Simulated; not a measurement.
**GaNHF (triplet): geometry optimisation**

Where does this start of GaNHF (triplet) end when it is relaxed?

Computed with an electronic-structure code, Gaussian basis. Level: UKS PBE0/def2-TZVP.

### 1 Starting geometry

4 atoms, charge 0, spin multiplicity 3.

Atoms are counted from 1 here; the program's logs count them from 0.

Bond lengths: F1–Ga2 1.746 Å, Ga2–N3 1.830 Å, Ga2–H4 1.535 Å. Angles: F1–Ga2–N3 115.8°, F1–Ga2–H4 109.8°, N3–Ga2–H4 134.4°.

As a file:

```xyz
4
FGaHN
F    -1.4368   -0.5878   -0.0120
Ga    0.0753    0.2839    0.0049
N     1.5879   -0.7452   -0.0099
H    -0.1944    1.7945    0.0296
```

The start was built by rule and, where that kept it together, relaxed with GFN2-xTB. Sticks and bond lists go by distance. No spin-orbit coupling is included. 

### 2 The run

in.yaml reads:

```yaml
crystal:
  periodic: [false, false, false]
  atoms:
    - {symbol: F, position_ang: [-1.436834, -0.587804, -0.012044]}
    - {symbol: Ga, position_ang: [0.075333, 0.283927, 0.004850]}
    - {symbol: N, position_ang: [1.587882, -0.745189, -0.009935]}
    - {symbol: H, position_ang: [-0.194366, 1.794468, 0.029602]}
basis:
  gaussian: {orbitals: def2-TZVP}
magnetization: {spin_polarized: true, initial_magnetization: 2}
hamiltonian: {xc: pbe0}
relax: {f_tol: 0.004, max_steps: 80}
```

On the command line:

```sh
$ dft run in.yaml --threads 1 --pin off --events-out ev --progress --plain --max-ram 2176MiB
```

Log:

```text
Functional definition: PBE0
  name "PBE0"
  cite "Adamo & Barone, J. Chem. Phys. 110, 6158 (1999) doi:10.1063/1.478522"
  cite "Perdew, Burke & Ernzerhof, Phys. Rev. Lett. 77, 3865 (1996) doi:10.1103/PhysRevLett.77.3865"
  parent pbe
  parameter a = 0.25
  parameter kappa = 0.804
  parameter beta = 0.06672455060314922
  exchange = (1 - a)*pbe_x(kappa = kappa, mu = beta*pi^2/3) + a*exact_x
  correlation = pbe_c(beta = beta)
768 factors; their error is unknown
mean field evaluation 1: about -56585.5018 eV, gradient 3.4e1 eV
mean field evaluation 2: about -56577.4606 eV, gradient 6.3e1 eV
mean field evaluation 4: about -56588.9963 eV, gradient 3.2e0 eV
mean field evaluation 8: about -56589.0342 eV, gradient 1.2e-1 eV
mean field evaluation 16: about -56589.2371 eV, gradient 2.8e-4 eV
mean field -56589.23708148 eV, -2079.6161051817 hartree, gradient 4.6e-5 eV, S^2 2.006264; 1 other end points of the search recorded, 0 dependent functions left out
the calculation of the forces begins
reference -56589.23710484 eV, -2079.6161060402 hartree; 25, 23 occupied and 91, 93 virtual orbitals, 768 factors
relax step   1: F+E_penalty+E_count = -56589.23708148 eV  Δ(F+E_penalty+E_count) = +0.000e0 eV  max|allowed force component| = 1.360e0 eV/Å  Δτ_max = 0.0000 Å  (43 SCF iters, accepted)
these checks for a lower state are left out or cut short: starts, cluster_reference, orbital_swaps, neighbouring_geometries, increment
768 factors; their error is unknown
mean field -56589.30898678 eV, -2079.6187476527 hartree, gradient 2.2e-5 eV, S^2 2.006739; 0 other end points of the search recorded, 0 dependent functions left out
the calculation of the forces begins
reference -56589.30901023 eV, -2079.6187485148 hartree; 25, 23 occupied and 91, 93 virtual orbitals, 768 factors
relax step   2: F+E_penalty+E_count = -56589.30898678 eV  Δ(F+E_penalty+E_count) = -7.191e-2 eV  max|allowed force component| = 7.150e-1 eV/Å  Δτ_max = 0.0470 Å  (40 SCF iters, accepted)
these checks for a lower state are left out or cut short: starts, cluster_reference, orbital_swaps, neighbouring_geometries, increment
768 factors; their error is unknown
mean field evaluation 32: about -56589.1183 eV, gradient 2.3e0 eV
mean field -56589.33027981 eV, -2079.6195301573 hartree, gradient 1.5e-5 eV, S^2 2.007312; 0 other end points of the search recorded, 0 dependent functions left out
the calculation of the forces begins
reference -56589.33030335 eV, -2079.6195310225 hartree; 25, 23 occupied and 91, 93 virtual orbitals, 768 factors
relax step   3: F+E_penalty+E_count = -56589.33027981 eV  Δ(F+E_penalty+E_count) = -2.129e-2 eV  max|allowed force component| = 1.091e-1 eV/Å  Δτ_max = 0.0309 Å  (41 SCF iters, accepted)
these checks for a lower state are left out or cut short: starts, cluster_reference, orbital_swaps, neighbouring_geometries, increment
768 factors; their error is unknown
mean field -56589.33051090 eV, -2079.6195386496 hartree, gradient 1.1e-5 eV, S^2 2.007382; 0 other end points of the search recorded, 0 dependent functions left out
the calculation of the forces begins
reference -56589.33053444 eV, -2079.6195395149 hartree; 25, 23 occupied and 91, 93 virtual orbitals, 768 factors
relax step   4: F+E_penalty+E_count = -56589.33051090 eV  Δ(F+E_penalty+E_count) = -2.311e-4 eV  max|allowed force component| = 2.369e-2 eV/Å  Δτ_max = 0.0036 Å  (42 SCF iters, accepted)
these checks for a lower state are left out or cut short: starts, cluster_reference, orbital_swaps, neighbouring_geometries, increment
768 factors; their error is unknown
mean field -56589.33052756 eV, -2079.6195392620 hartree, gradient 7.5e-5 eV, S^2 2.007383; 0 other end points of the search recorded, 0 dependent functions left out
the calculation of the forces begins
reference -56589.33055111 eV, -2079.6195401274 hartree; 25, 23 occupied and 91, 93 virtual orbitals, 768 factors
relax step   5: F+E_penalty+E_count = -56589.33052756 eV  Δ(F+E_penalty+E_count) = -1.667e-5 eV  max|allowed force component| = 5.081e-3 eV/Å  Δτ_max = 0.0008 Å  (30 SCF iters, accepted)
these checks for a lower state are left out or cut short: starts, cluster_reference, orbital_swaps, neighbouring_geometries, increment
768 factors; their error is unknown
mean field -56589.33052905 eV, -2079.6195393165 hartree, gradient 1.9e-5 eV, S^2 2.007380; 0 other end points of the search recorded, 0 dependent functions left out
the calculation of the forces begins
reference -56589.33055259 eV, -2079.6195401819 hartree; 25, 23 occupied and 91, 93 virtual orbitals, 768 factors
relax step   6: F+E_penalty+E_count = -56589.33052905 eV  Δ(F+E_penalty+E_count) = -1.482e-6 eV  max|allowed force component| = 1.012e-3 eV/Å  Δτ_max = 0.0008 Å  (32 SCF iters, accepted)
768 factors; their error is unknown
mean field evaluation 64: about -56588.9611 eV, gradient 6.5e0 eV
mean field -56589.33052905 eV, -2079.6195393165 hartree, gradient 2.0e-5 eV, S^2 2.007380; 2 other end points of the search recorded, 0 dependent functions left out
the calculation of the forces begins
reference -56589.33055259 eV, -2079.6195401819 hartree; 25, 23 occupied and 91, 93 virtual orbitals, 768 factors
Total energy: -56589.33055259 eV, -2079.6195401819 hartree
Atom 0 at    -1.449866    -0.656180    -0.013204 Å, force     0.000484    -0.000244    -0.000003 eV/Å
Atom 1 at     0.014437     0.307859     0.005153 Å, force    -0.000254     0.001012     0.000016 eV/Å
Atom 2 at     1.609594    -0.756768    -0.010094 Å, force    -0.000245    -0.000380    -0.000007 eV/Å
Atom 3 at    -0.142149     1.850491     0.030617 Å, force     0.000015    -0.000388    -0.000006 eV/Å
Dipole moment:     0.119907     0.431281     0.007375 e Å
```

It took 29 s on 1 thread of Arm Neoverse V2, shared host; peak memory 0.25 GiB.

The steps of the relaxation:

```csv
step,energy from step 1 (eV),largest force component (eV/Å)
1,0.0000,1.3596
2,-0.0719,0.7150
3,-0.0932,0.1091
4,-0.0934,0.0237
5,-0.0934,0.0051
6,-0.0934,0.0010
```

Bond lengths before and after, largest changes first:

```csv
bond,before (Å),after (Å),change (Å)
Ga2–N3,1.830,1.918,+0.088
Ga2–H4,1.535,1.551,+0.016
F1–Ga2,1.746,1.753,+0.008
```

Mulliken charges at the end point, from the report:

```csv
atom,value (e)
F1,-0.38
Ga2,0.64
N3,-0.22
H4,-0.04
```

At the end: Bond lengths: F1–Ga2 1.753 Å, Ga2–N3 1.918 Å, Ga2–H4 1.551 Å. Angles: F1–Ga2–N3 112.9°, F1–Ga2–H4 117.6°, N3–Ga2–H4 129.5°.

### 3 What came out

```
                  quantity           value
                     steps               6
             energy gained        0.093 eV
shift from the start (rms)         0.062 Å
              total energy  -56589.3306 eV
             dipole moment          2.15 D
                      ⟨S²⟩           2.007
```

In words: The bonds of the start are those of the end. Ga2–N3 went from 1.830 to 1.918 Å. No vibrations were run, so this is a stationary point, not a proven minimum, and this spin need not be the ground state's.
